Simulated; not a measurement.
# C2H5FGe: Born-Oppenheimer dynamics

Aim: follow C2H5FGe for 20 steps with a Nosé-Hoover thermostat (700 K) and see how far bonds stretch and how energy moves between motion and potential.

Computed with an electronic-structure code, Gaussian basis. Level: revPBE/def2-SVP.

## Step 1: The geometry

The geometry comes from an earlier relaxation with PBE0-D4 in a triple-zeta def2 set; it is a stationary point, not always the lowest conformer.

SMILES `C=[C](F)[GeH3]`, 9 atoms, charge 0, spin multiplicity 1.

Atoms are counted from 1 here; the program's logs count them from 0.

Bond lengths: C1–C2 1.322 Å, C1–H5 1.084 Å, C1–H6 1.081 Å, C2–F3 1.351 Å, C2–Ge4 1.954 Å, Ge4–H7 1.535 Å, Ge4–H8 1.535 Å, Ge4–H9 1.534 Å. Angles: C2–C1–H5 121.4°, C2–C1–H6 119.8°, H5–C1–H6 118.8°, C1–C2–F3 119.4°, C1–C2–Ge4 126.8°, F3–C2–Ge4 113.8°, C2–Ge4–H7 109.3°, C2–Ge4–H8 109.3°, C2–Ge4–H9 107.6°, H7–Ge4–H8 109.4°, H7–Ge4–H9 110.5°, H8–Ge4–H9 110.6°.

## Step 2: Dynamics

in.yaml

```yaml
crystal:
  periodic: [false, false, false]
  atoms:
    - {symbol: C, position_ang: [0.637050, 1.392422, -0.495079]}
    - {symbol: C, position_ang: [0.560034, 0.073972, -0.443736]}
    - {symbol: F, position_ang: [1.436157, -0.669263, -1.154034]}
    - {symbol: Ge, position_ang: [-0.723995, -0.983702, 0.580435]}
    - {symbol: H, position_ang: [1.388998, 1.892107, -1.095725]}
    - {symbol: H, position_ang: [-0.060857, 1.994110, 0.071016]}
    - {symbol: H, position_ang: [-1.538829, -1.861905, -0.378935]}
    - {symbol: H, position_ang: [0.031203, -1.877885, 1.573261]}
    - {symbol: H, position_ang: [-1.641361, -0.006256, 1.325897]}
basis:
  gaussian: {orbitals: def2-SVP}
hamiltonian: {xc: {name: revPBE}}
md: {timestep: 1 fs, n_steps: 20, ensemble: nvt_nose_hoover, temperature: 700, initial_velocities: maxwell_boltzmann, seed: 560}
```

Run with:

```bash
$ dft run in.yaml --threads 4 --pin off --events-out ev --progress --plain --max-ram 10444MiB
```

Log (excerpt; [...] marks lines left out):

```text
Functional definition: revPBE
  name "revPBE"
  cite "Zhang & Yang, Phys. Rev. Lett. 80, 890 (1998) doi:10.1103/PhysRevLett.80.890"
  cite "Perdew, Burke & Ernzerhof, Phys. Rev. Lett. 77, 3865 (1996) doi:10.1103/PhysRevLett.77.3865"
[...]
1105 factors; their error is unknown
[...]
mean field -61372.74862620 eV, -2255.4069120699 hartree, gradient 4.1e-5 eV, S^2 0.000000; 0 other end points of the search recorded, 0 dependent functions left out
[...]
reference -61372.74866687 eV, -2255.4069135642 hartree; 29, 29 occupied and 70, 70 virtual orbitals, 1105 factors
md step     0: t =     0.00 fs  T =   700.0 K  F+E_penalty+E_count = -61372.74862620 eV  E_kin = 0.633374 eV  conserved = -61372.11525221 eV  (27 SCF iters)
[...]
md step     5: t =     5.00 fs  T =   545.1 K  F+E_penalty+E_count = -61372.60535155 eV  E_kin = 0.493186 eV  conserved = -61372.11225716 eV  (31 SCF iters)
[...]
md step    10: t =    10.00 fs  T =   360.6 K  F+E_penalty+E_count = -61372.43926180 eV  E_kin = 0.326287 eV  conserved = -61372.11358538 eV  (32 SCF iters)
[...]
md step    15: t =    15.00 fs  T =   260.4 K  F+E_penalty+E_count = -61372.34599644 eV  E_kin = 0.235615 eV  conserved = -61372.11188575 eV  (32 SCF iters)
[...]
md step    19: t =    19.00 fs  T =   308.7 K  F+E_penalty+E_count = -61372.38710421 eV  E_kin = 0.279339 eV  conserved = -61372.11071829 eV  (32 SCF iters)
[...]
md step    20: t =    20.00 fs  T =   323.4 K  F+E_penalty+E_count = -61372.40177973 eV  E_kin = 0.292641 eV  conserved = -61372.11256235 eV  (29 SCF iters)
Total energy: -61372.40182123 eV, -2255.3941672220 hartree
Atom 0 at     0.589298     1.510884    -0.446250 Å, force    -0.218092    -1.108809     0.264063 eV/Å
Atom 1 at     0.585338     0.158615    -0.415261 Å, force    -0.658518    -1.251291     0.124179 eV/Å
Atom 2 at     1.322365    -0.827328    -1.093078 Å, force     0.471831     1.793508    -0.184609 eV/Å
Atom 3 at    -0.687561    -0.979544     0.549208 Å, force    -0.239572    -0.196429     1.084249 eV/Å
Atom 4 at     1.236244     2.152695    -1.009572 Å, force     0.822082     0.472981    -0.695544 eV/Å
Atom 5 at    -0.163433     2.017994     0.188066 Å, force     0.143280    -0.194821    -0.088800 eV/Å
Atom 6 at    -1.441167    -1.959150    -0.405726 Å, force     0.226142     0.106652     0.042164 eV/Å
Atom 7 at     0.047861    -1.809496     1.726414 Å, force    -0.362705     0.424234    -0.727912 eV/Å
Atom 8 at    -1.713338    -0.002459     1.176354 Å, force    -0.184446    -0.046026     0.182211 eV/Å
Dipole moment:    -0.087240     0.211911     0.049753 e Å
```

It took 20 s on 4 threads of Arm Neoverse V1, shared host; peak memory 0.4 GiB.

## Step 3: The trajectory

Step by step, with energies from the first frame:

| time (fs) | T (K) | potential (meV) | conserved (meV) | Ge4–H8 (Å) |
| --- | --- | --- | --- | --- |
| 0.0 | 700 | 0.0 | 0.00 | 1.535 |
| 1.0 | 683 | 17.2 | 1.84 | 1.559 |
| 2.0 | 636 | 62.8 | 4.51 | 1.583 |
| 3.0 | 596 | 98.5 | 4.67 | 1.603 |
| 4.0 | 571 | 120.2 | 3.64 | 1.617 |
| 5.0 | 545 | 143.3 | 3.00 | 1.623 |
| 6.0 | 506 | 178.8 | 2.98 | 1.620 |
| 7.0 | 455 | 225.9 | 4.03 | 1.608 |
| 8.0 | 410 | 268.2 | 5.20 | 1.589 |
| 9.0 | 385 | 289.9 | 3.94 | 1.564 |
| 10.0 | 361 | 309.4 | 1.67 | 1.538 |
| 11.0 | 309 | 357.1 | 2.66 | 1.514 |
| 12.0 | 245 | 418.6 | 5.83 | 1.496 |
| 13.0 | 212 | 449.0 | 6.63 | 1.488 |
| 14.0 | 225 | 435.7 | 4.96 | 1.491 |
| 15.0 | 260 | 402.6 | 3.37 | 1.505 |
| 16.0 | 290 | 375.8 | 2.70 | 1.527 |
| 17.0 | 301 | 366.2 | 3.10 | 1.553 |
| 18.0 | 301 | 367.5 | 4.34 | 1.579 |
| 19.0 | 309 | 361.5 | 4.53 | 1.601 |
| 20.0 | 323 | 346.8 | 2.69 | 1.617 |

Positions (Å) and forces (eV/Å) at 20.0 fs:

```xyz
9

C     0.589    1.511   -0.446   -0.218   -1.109    0.264
C     0.585    0.159   -0.415   -0.659   -1.251    0.124
F     1.322   -0.827   -1.093    0.472    1.794   -0.185
Ge   -0.688   -0.980    0.549   -0.240   -0.196    1.084
H     1.236    2.153   -1.010    0.822    0.473   -0.696
H    -0.163    2.018    0.188    0.143   -0.195   -0.089
H    -1.441   -1.959   -0.406    0.226    0.107    0.042
H     0.048   -1.809    1.726   -0.363    0.424   -0.728
H    -1.713   -0.002    1.176   -0.184   -0.046    0.182
```

## Step 4: Summary of results

| quantity | value |
| --- | --- |
| length | 20 steps of 1.0 fs |
| temperature, first and last frame | 700, 323 K |
| temperature, second half | mean 285 K, from 212 to 361 K |
| swing of the potential | 449 meV |
| largest change of the conserved energy | 6.63 meV |
| range of Ge4–H8 | 1.488 to 1.623 Å |

**Reading.** From 700 K at the start the temperature swings between 212 and 700 K: with 9 atoms it has no steady value yet; energy flows between kinetic and potential parts, and any thermostat adds or takes heat. The conserved energy moves by 6.63 meV, 1.5 % of the potential's swing, so the step is short enough for this stretch. Ge4–H8 swings most, by 0.14 Å; no bond breaks. A run of 20 fs gives no averages.
